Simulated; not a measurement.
# AsBr− (doublet): correlated methods under varied settings at distance As1–Br2 = 3.006 Å

Aim: run AsBr− (doublet) at one geometry under a spread of methods and options, and see what each costs and gives.

Program: an electronic-structure code, Gaussian basis. Level of theory: the settings change from run to run. These are calculated values, not measurements.

20 further runs of the same task are left out: 1 for a known fault of the program, 18 that didn't finish, 1 set aside as unsound or not needed.

## (1) The geometry

The geometry derives from a PBE0/def2-TZVPD stationary point (not a proven minimum). One bond is set to the value named and the two fragments are kept rigid. No spin-orbit coupling is included. The filled d shell of As, Br may be among the frozen orbitals whatever the setting's name suggests; the logs give the count.

2 atoms, charge -1, spin multiplicity 2.

Atoms are counted from 1 here; the program's logs count them from 0.

No contacts short enough for the rule that draws bonds.

## (2) CASCI(11,6)/STO-3G

The input, in.yaml:

```yaml
crystal:
  periodic: [false, false, false]
  atoms:
    - {symbol: As, position_ang: [0.000000, 0.000000, 0.000000]}
    - {symbol: Br, position_ang: [0.000000, 0.000000, 3.006000]}
basis:
  gaussian: {orbitals: STO-3G}
total_charge: -1
magnetization: {spin_polarized: false, initial_magnetization: 1}
correlation: {active_space: {window: {electrons: 11, orbitals: 6}, fixed_orbitals: true, states: [{multiplicity: 2, weights: [1, 1, 0.5, 1]}], root: 3}}
output: {forces: true}
```

Command:

```sh
dft run in.yaml --threads 1 --pin off --events-out ev --progress --plain --max-ram 2393MiB
```

The program printed:

```text
Functional definition: HF
  name "HF"
  cite "Fock, Z. Phys. 61, 126 (1930) doi:10.1007/BF01340294"
  parent pbe
  exchange = exact_x
  correlation = 0
393 factors; integrals over basis functions are off by at most 3.9e-8 eV
mean field evaluation 1: about -129356.3137 eV, gradient 1.5e0 eV
mean field evaluation 2: about -129356.3212 eV, gradient 1.5e0 eV
mean field evaluation 4: about -129356.3470 eV, gradient 3.1e-2 eV
mean field evaluation 8: about -129356.3470 eV, gradient 3.2e-6 eV
mean field evaluation 16: about -129356.3470 eV, gradient 3.2e-6 eV
mean field -129356.34700190 eV, -4753.7580714388 hartree, gradient 3.2e-6 eV, S^2 0.750000; 2 other end points of the search recorded, 0 dependent functions left out
reference -129356.34700190 eV, -4753.7580714388 hartree; 35, 34 occupied and 1, 2 virtual orbitals, 393 factors
state -129356.34700190 eV, -4753.7580714388 hartree
state -129356.34612578 eV, -4753.7580392419 hartree
state -129350.02105100 eV, -4753.5255970311 hartree
state -129348.60339074 eV, -4753.4734989774 hartree
the calculation of the forces begins
Total energy: -129348.60339074 eV, -4753.4734989774 hartree
Atom 0 at     0.000000     0.000000     0.000000 Å, force    -0.000000     0.000000    -0.930732 eV/Å
Atom 1 at     0.000000     0.000000     3.006000 Å, force     0.000000    -0.000000     0.930732 eV/Å
Dipole moment:     0.000000    -0.000000     0.648779 e Å
```

Run time: 0.48 s. Hardware: 1 thread of AMD EPYC 9R45, shared host.

From the report: 2 determinants; active occupations (of the averaged states) 2.00, 2.00, 1.86, 1.71, 1.71, 1.71.

## (3) MRCISD+Q(7,4)/cc-pVDZ

The input, in.yaml:

```yaml
crystal:
  periodic: [false, false, false]
  atoms:
    - {symbol: As, position_ang: [0.000000, 0.000000, 0.000000]}
    - {symbol: Br, position_ang: [0.000000, 0.000000, 3.006000]}
basis:
  gaussian: {orbitals: cc-pVDZ}
total_charge: -1
magnetization: {spin_polarized: false, initial_magnetization: 1}
correlation: {method: fic_mrcisd_q, electrons: outside_noble_gas, active_space: {window: {electrons: 7, orbitals: 4}}}
accuracy: high
```

The command is unchanged.

The program printed, shortened:

```text
Functional definition: HF
  name "HF"
  cite "Fock, Z. Phys. 61, 126 (1930) doi:10.1007/BF01340294"
  parent pbe
[...]
957 factors; integrals over basis functions are off by at most 4.6e-9 eV
[...]
mean field -130793.41000376 eV, -4806.5691626807 hartree, gradient 2.8e-8 eV, S^2 0.750000; 4 other end points of the search recorded, 0 dependent functions left out
reference -130793.41000376 eV, -4806.5691626807 hartree; 35, 34 occupied and 19, 20 virtual orbitals, 957 factors
state -130793.41000376 eV, -4806.5691626807 hartree
contracted CI cycle   1: correlation 0.00000000 eV, 0.0000000000 hartree, residual 1.76e1 eV
contracted CI cycle   2: correlation -5.27733702 eV, -0.1939385585 hartree, residual 2.41e0 eV
contracted CI cycle   3: correlation -5.41161831 eV, -0.1988733049 hartree, residual 7.67e-1 eV
contracted CI cycle   4: correlation -5.42551820 eV, -0.1993841165 hartree, residual 2.35e-1 eV
[...]
contracted CI cycle   9: correlation -5.42853551 eV, -0.1994950002 hartree, residual 3.33e-3 eV
contracted CI cycle  10: correlation -5.42853574 eV, -0.1994950090 hartree, residual 9.23e-4 eV
contracted CI cycle  11: correlation -5.42853576 eV, -0.1994950096 hartree, residual 2.29e-4 eV
contracted CI cycle  12: correlation -5.42853576 eV, -0.1994950096 hartree, residual 6.15e-5 eV
contracted CI cycle  13: correlation -5.42853576 eV, -0.1994950096 hartree, residual 1.75e-5 eV
contracted CI cycle  14: correlation -5.42853576 eV, -0.1994950096 hartree, residual 6.87e-6 eV
contracted CI cycle  15: correlation -5.42853576 eV, -0.1994950096 hartree, residual 2.84e-6 eV
contracted CI cycle  16: correlation -5.42853576 eV, -0.1994950096 hartree, residual 1.04e-6 eV
state -130793.41000376 eV, -4806.5691626807 hartree; corrected -130799.43657171 eV, -4806.7906349680 hartree
WARN: 3 active orbitals are nearly empty or full. The corrections depend on them more than the energy does, and are more stable in an active space without them
Total energy: -130799.43657171 eV, -4806.7906349680 hartree
```

Wall time 6 s (1 thread of AMD EPYC 9R45, shared host).

From the report: 2 determinants; active occupations 2.00, 2.00, 2.00, 1.00. The report marks this result as in doubt.

## (4) MP2 on UHF/STO-3G

The input, in.yaml:

```yaml
crystal:
  periodic: [false, false, false]
  atoms:
    - {symbol: As, position_ang: [0.000000, 0.000000, 0.000000]}
    - {symbol: Br, position_ang: [0.000000, 0.000000, 3.006000]}
basis:
  gaussian: {orbitals: STO-3G}
total_charge: -1
magnetization: {spin_polarized: true, initial_magnetization: 1}
correlation: {method: mp2, electrons: all}
accuracy: high
output: {forces: true}
```

Same command.

The program printed, shortened:

```text
Functional definition: HF
  name "HF"
  cite "Fock, Z. Phys. 61, 126 (1930) doi:10.1007/BF01340294"
  parent pbe
[...]
412 factors; integrals over basis functions are off by at most 7.1e-9 eV
[...]
mean field -129356.60541121 eV, -4753.7675678055 hartree, gradient 2.4e-8 eV, S^2 1.407637; 15 other end points of the search recorded, 0 dependent functions left out
reference -129356.60541121 eV, -4753.7675678055 hartree; 35, 34 occupied and 1, 2 virtual orbitals, 412 factors
second order -0.17346970 eV of doubles, -0.00000000 eV of singles
[...]
Total energy: -129356.77888091 eV, -4753.7739426994 hartree
Atom 0 at     0.000000     0.000000     0.000000 Å, force    -0.000000     0.000000     1.826870 eV/Å
Atom 1 at     0.000000     0.000000     3.006000 Å, force     0.000000    -0.000000    -1.826870 eV/Å
Dipole moment:     0.008562    -0.000000    -0.478925 e Å
```

Wall time 1.9 s (1 thread of AMD EPYC 9R45, shared host).

From the report: ⟨S²⟩ of the determinant 1.408 (pure doublet: 0.75). The determinant is far from a pure spin state, so its energy mixes those of several spin states (harmless only where they are near-degenerate, as at dissociation).

## (5) CISD/def2-SVP

The input, in.yaml:

```yaml
crystal:
  periodic: [false, false, false]
  atoms:
    - {symbol: As, position_ang: [0.000000, 0.000000, 0.000000]}
    - {symbol: Br, position_ang: [0.000000, 0.000000, 3.006000]}
basis:
  gaussian: {orbitals: def2-SVP, point_charges: [{charge: 1.00, position_ang: [4.000, 0.978, 0.274]}]}
total_charge: -1
magnetization: {spin_polarized: false, initial_magnetization: 1}
correlation: {active_space: {ras: {orbitals: [6, 1, 29], electrons: 13, max_holes: 2, max_particles: 2}, fixed_orbitals: true}}
output: {forces: true}
```

Same command.

The program printed, shortened:

```text
Functional definition: HF
  name "HF"
  cite "Fock, Z. Phys. 61, 126 (1930) doi:10.1007/BF01340294"
  parent pbe
[...]
621 factors; integrals over basis functions are off by at most 5.2e-4 eV
[...]
mean field -130782.20403568 eV, -4806.1573509496 hartree, gradient 4.6e-6 eV, S^2 0.750000; 6 other end points of the search recorded, 0 dependent functions left out
reference -130782.20403568 eV, -4806.1573509496 hartree; 35, 34 occupied and 29, 30 virtual orbitals, 621 factors
state -130787.85198928 eV, -4806.3649094158 hartree
[...]
Total energy: -130787.85198928 eV, -4806.3649094158 hartree
Atom 0 at     0.000000     0.000000     0.000000 Å, force     0.599004     0.146456     1.537625 eV/Å
Atom 1 at     0.000000     0.000000     3.006000 Å, force     0.254048     0.062115    -1.670108 eV/Å
Dipole moment:    -0.211513    -0.051715    -0.105199 e Å
```

It took 6.5 s on 1 thread of AMD EPYC 9R45, shared host.

From the report: 79,206 determinants.

## (6) CCSD on ROHF/STO-3G

The input, in.yaml:

```yaml
crystal:
  periodic: [false, false, false]
  atoms:
    - {symbol: As, position_ang: [0.000000, 0.000000, 0.000000]}
    - {symbol: Br, position_ang: [0.000000, 0.000000, 3.006000]}
basis:
  gaussian: {orbitals: STO-3G}
total_charge: -1
magnetization: {spin_polarized: false, initial_magnetization: 1}
correlation: {method: ccsd, electrons: valence}
output: {forces: true}
```

Same command.

The program printed, shortened:

```text
Functional definition: HF
  name "HF"
  cite "Fock, Z. Phys. 61, 126 (1930) doi:10.1007/BF01340294"
  parent pbe
[...]
345 factors; integrals over basis functions are off by at most 9.9e-6 eV
[...]
mean field -129356.34694267 eV, -4753.7580692618 hartree, gradient 2.9e-6 eV, S^2 0.750000; 4 other end points of the search recorded, 0 dependent functions left out
[...]
determinant -129356.34694267 eV, -4753.7580692618 hartree, with singles and doubles -129356.85758601 eV, -4753.7768350585 hartree
determinant -129354.64555448 eV, -4753.6955443993 hartree, with singles and doubles -129355.15692237 eV, -4753.7143368227 hartree
determinant -129352.96012116 eV, -4753.6336058672 hartree, with singles and doubles -129353.31840012 eV, -4753.6467723762 hartree
unrestricted determinant -129356.60534615 eV, -4753.7675654147 hartree, S^2 1.4076
18 core orbitals not correlated: weight in the atoms' cores, before any rotation towards them, 1.000 or more for the frozen orbitals, at most 0.000 for the correlated occupied ones
reference -129356.34694267 eV, -4753.7580692618 hartree; 17, 16 occupied and 1, 2 virtual orbitals, 345 factors
second order -0.33934241 eV of doubles, -0.00367268 eV of singles
cycle   1  -0.51082708 eV  change   -1.8e-4 eV  update   1.2e-3
[...]
cycle  11  -0.51108360 eV  change   -1.5e-7 eV  update   5.3e-7
[...]
Total energy: -129356.85802627 eV, -4753.7768512377 hartree
Atom 0 at     0.000000     0.000000     0.000000 Å, force     0.000000    -0.000000     2.765439 eV/Å
Atom 1 at     0.000000     0.000000     3.006000 Å, force    -0.000000    -0.000000    -2.765439 eV/Å
Dipole moment:    -0.000000     0.000000    -0.247322 e Å
```

Wall time 3.1 s (1 thread of AMD EPYC 9R45, shared host).

From the report: correlation -0.5111 eV; T1 0.009; largest double amplitude 0.12.

## (7) CCSDT(Q) on UHF/STO-3G

The input, in.yaml:

```yaml
crystal:
  periodic: [false, false, false]
  atoms:
    - {symbol: As, position_ang: [0.000000, 0.000000, 0.000000]}
    - {symbol: Br, position_ang: [0.000000, 0.000000, 3.006000]}
basis:
  gaussian: {orbitals: STO-3G}
total_charge: -1
magnetization: {spin_polarized: true, initial_magnetization: 1}
correlation: {method: ccsdt_q, electrons: outside_noble_gas}
```

The command is unchanged.

The program printed, shortened:

```text
Functional definition: HF
  name "HF"
  cite "Fock, Z. Phys. 61, 126 (1930) doi:10.1007/BF01340294"
  parent pbe
[...]
393 factors; integrals over basis functions are off by at most 3.9e-8 eV
[...]
mean field -129356.60541100 eV, -4753.7675677980 hartree, gradient 6.5e-7 eV, S^2 1.407637; 16 other end points of the search recorded, 0 dependent functions left out
determinant -129356.60541100 eV, -4753.7675677980 hartree, with singles and doubles -129356.96904740 eV, -4753.7809311890 hartree
determinant -129356.27422452 eV, -4753.7553969192 hartree, with singles and doubles -129356.13356161 eV, -4753.7502276526 hartree
determinant -129356.16397046 eV, -4753.7513451572 hartree, with singles and doubles -129356.03298281 eV, -4753.7465314498 hartree
determinant -129354.64571199 eV, -4753.6955501876 hartree, with singles and doubles -129355.15472121 eV, -4753.7142559314 hartree
determinant -129356.36271482 eV, -4753.7586488777 hartree, with singles and doubles -129356.85585886 eV, -4753.7767715869 hartree
28 core orbitals not correlated: weight in the atoms' cores, before any rotation towards them, 1.000 or more for the frozen orbitals, at most 0.000 for the correlated occupied ones
reference -129356.60541100 eV, -4753.7675677980 hartree; 7, 6 occupied and 1, 2 virtual orbitals, 393 factors
second order -0.16821992 eV of doubles, -0.00000000 eV of singles
cycle   1  -0.21350333 eV  change   -4.5e-2 eV  update   4.8e-2
[...]
cycle  51  -0.25296081 eV  change    6.8e-7 eV  update   9.1e-7
perturbative correction 0.00000000 eV, 0.0000000000 hartree
Total energy: -129356.85837181 eV, -4753.7768639362 hartree
```

Run time: 4.1 s. Hardware: 1 thread of AMD EPYC 9R45, shared host.

From the report: ⟨S²⟩ of the determinant 1.408 (pure doublet: 0.75); correlation -0.2530 eV; T1 0.123; largest double amplitude 0.14. The determinant is far from a pure spin state, so its energy mixes those of several spin states (harmless only where they are near-degenerate, as at dissociation).

## (8) CCSD on ROHF/STO-3G

The input, in.yaml:

```yaml
crystal:
  periodic: [false, false, false]
  atoms:
    - {symbol: As, position_ang: [0.000000, 0.000000, 0.000000]}
    - {symbol: Br, position_ang: [0.000000, 0.000000, 3.006000]}
basis:
  gaussian: {orbitals: STO-3G}
total_charge: -1
magnetization: {spin_polarized: false, initial_magnetization: 1}
correlation: {method: ccsd, electrons: outside_noble_gas}
accuracy: high
output: {forces: true}
```

Launched as before.

The program printed, shortened:

```text
Functional definition: HF
  name "HF"
  cite "Fock, Z. Phys. 61, 126 (1930) doi:10.1007/BF01340294"
  parent pbe
[...]
412 factors; integrals over basis functions are off by at most 7.1e-9 eV
[...]
mean field -129356.34700211 eV, -4753.7580714462 hartree, gradient 4.7e-8 eV, S^2 0.750000; 4 other end points of the search recorded, 0 dependent functions left out
[...]
determinant -129356.34700211 eV, -4753.7580714462 hartree, with singles and doubles -129356.85553230 eV, -4753.7767595861 hartree
determinant -129354.64562695 eV, -4753.6955470626 hartree, with singles and doubles -129355.15442027 eV, -4753.7142448721 hartree
determinant -129352.96020683 eV, -4753.6336090156 hartree, with singles and doubles -129353.31549319 eV, -4753.6466655485 hartree
unrestricted determinant -129356.60541121 eV, -4753.7675678055 hartree, S^2 1.4076
28 core orbitals not correlated: weight in the atoms' cores, before any rotation towards them, 1.000 or more for the frozen orbitals, at most 0.000 for the correlated occupied ones
reference -129356.34700211 eV, -4753.7580714462 hartree; 7, 6 occupied and 1, 2 virtual orbitals, 412 factors
second order -0.33666969 eV of doubles, -0.00367207 eV of singles
cycle   1  -0.50869221 eV  change   -1.6e-4 eV  update   1.2e-3
[...]
cycle  23  -0.50887589 eV  change   4.6e-10 eV  update   1.4e-9
[...]
Total energy: -129356.85587799 eV, -4753.7767722902 hartree
Atom 0 at     0.000000     0.000000     0.000000 Å, force    -0.000000     0.000000     2.765691 eV/Å
Atom 1 at     0.000000     0.000000     3.006000 Å, force     0.000000    -0.000000    -2.765691 eV/Å
Dipole moment:     0.000000    -0.000000    -0.246828 e Å
```

Run time: 2.6 s. Hardware: 1 thread of AMD EPYC 9R45, shared host.

From the report: correlation -0.5089 eV; T1 0.015; largest double amplitude 0.12.

## (9) MP2 on UHF/def2-mTZVP

The input, in.yaml:

```yaml
crystal:
  periodic: [false, false, false]
  atoms:
    - {symbol: As, position_ang: [0.000000, 0.000000, 0.000000]}
    - {symbol: Br, position_ang: [0.000000, 0.000000, 3.006000]}
basis:
  gaussian: {orbitals: def2-mTZVP}
total_charge: -1
magnetization: {spin_polarized: true, initial_magnetization: 1}
correlation: {method: mp2, electrons: outside_noble_gas}
```

Same command.

The program printed, shortened:

```text
Functional definition: HF
  name "HF"
  cite "Fock, Z. Phys. 61, 126 (1930) doi:10.1007/BF01340294"
  parent pbe
[...]
692 factors; integrals over basis functions are off by at most 4.6e-4 eV
[...]
mean field -130795.49930881 eV, -4806.6459432250 hartree, gradient 2.8e-6 eV, S^2 1.559682; 17 other end points of the search recorded, 0 dependent functions left out
28 core orbitals not correlated: weight in the atoms' cores, before any rotation towards them, 1.000 or more for the frozen orbitals, at most 0.000 for the correlated occupied ones
reference -130795.49930881 eV, -4806.6459432250 hartree; 7, 6 occupied and 37, 38 virtual orbitals, 692 factors
second order -5.31484692 eV of doubles, -0.00000000 eV of singles
Total energy: -130800.81415573 eV, -4806.8412602468 hartree
```

Wall time 13 s (1 thread of AMD EPYC 9R45, shared host).

From the report: ⟨S²⟩ of the determinant 1.560 (pure doublet: 0.75). The determinant is far from a pure spin state, so its energy mixes those of several spin states (harmless only where they are near-degenerate, as at dissociation).

## (10) MP2 on UHF/aug-cc-pVDZ

in.yaml, as its differences from that of step 9:

```diff
@@ -6,3 +6,3 @@
 basis:
-  gaussian: {orbitals: def2-mTZVP}
+  gaussian: {orbitals: aug-cc-pVDZ, point_charges: [{charge: -1.00, position_ang: [4.294, 0.492, -0.741]}]}
 total_charge: -1
@@ -10 +10,2 @@
 correlation: {method: mp2, electrons: outside_noble_gas}
+scf: {lower_state_search: full}
```

The command is unchanged.

The program printed, shortened:

```text
Functional definition: HF
  name "HF"
  cite "Fock, Z. Phys. 61, 126 (1930) doi:10.1007/BF01340294"
  parent pbe
[...]
819 factors; integrals over basis functions are off by at most 4.6e-4 eV
[...]
mean field -130791.86492022 eV, -4806.5123819080 hartree, gradient 3.7e-6 eV, S^2 1.606500; 13 other end points of the search recorded, 0 dependent functions left out
28 core orbitals not correlated: weight in the atoms' cores, before any rotation towards them, 1.000 or more for the frozen orbitals, at most 0.000 for the correlated occupied ones
reference -130791.86492022 eV, -4806.5123819080 hartree; 7, 6 occupied and 37, 38 virtual orbitals, 819 factors
second order -5.24539077 eV of doubles, -0.00000000 eV of singles
Total energy: -130797.11031099 eV, -4806.7051464633 hartree
```

Run time: 14 s. Hardware: 1 thread of AMD EPYC 9R45, shared host.

From the report: ⟨S²⟩ of the determinant 1.607 (pure doublet: 0.75). The determinant is far from a pure spin state, so its energy mixes those of several spin states (harmless only where they are near-degenerate, as at dissociation).

## (11) The runs in one table

 † marks a result that the program doubts.

```csv
level,correlated,functions,energy (eV),time
"CASCI(11,6)/STO-3G (excited root 3 of an average)",,36,-129348.6034,0.48 s
"MRCISD+Q(7,4)/cc-pVDZ †",outside noble gas,54,-130799.4366,6 s
MP2 on UHF/STO-3G,all,36,-129356.7789,1.9 s
CISD/def2-SVP (beside a point charge),outside noble gas,64,-130787.8520,6.5 s
CCSD on ROHF/STO-3G,valence,36,-129356.8580,3.1 s
CCSDT(Q) on UHF/STO-3G,outside noble gas,36,-129356.8584,4.1 s
CCSD on ROHF/STO-3G,outside noble gas,36,-129356.8559,2.6 s
MP2 on UHF/def2-mTZVP,outside noble gas,72,-130800.8142,13 s
MP2 on UHF/aug-cc-pVDZ (beside a point charge),outside noble gas,72,-130797.1103,14 s
```

## (12) Results

| quantity | value |
| --- | --- |
| runs | 9 |
| quickest | CASCI(11,6)/STO-3G (excited root 3 of an average), 0.48 s |
| slowest | MP2 on UHF/aug-cc-pVDZ (beside a point charge), 14 s |

In words: Total energies in different bases, with other cores or another treatment of relativity can't be set against each other. MP2 on UHF/aug-cc-pVDZ (beside a point charge) took 29 times as long as CASCI(11,6)/STO-3G (excited root 3 of an average); the jobs differ in more than the method.
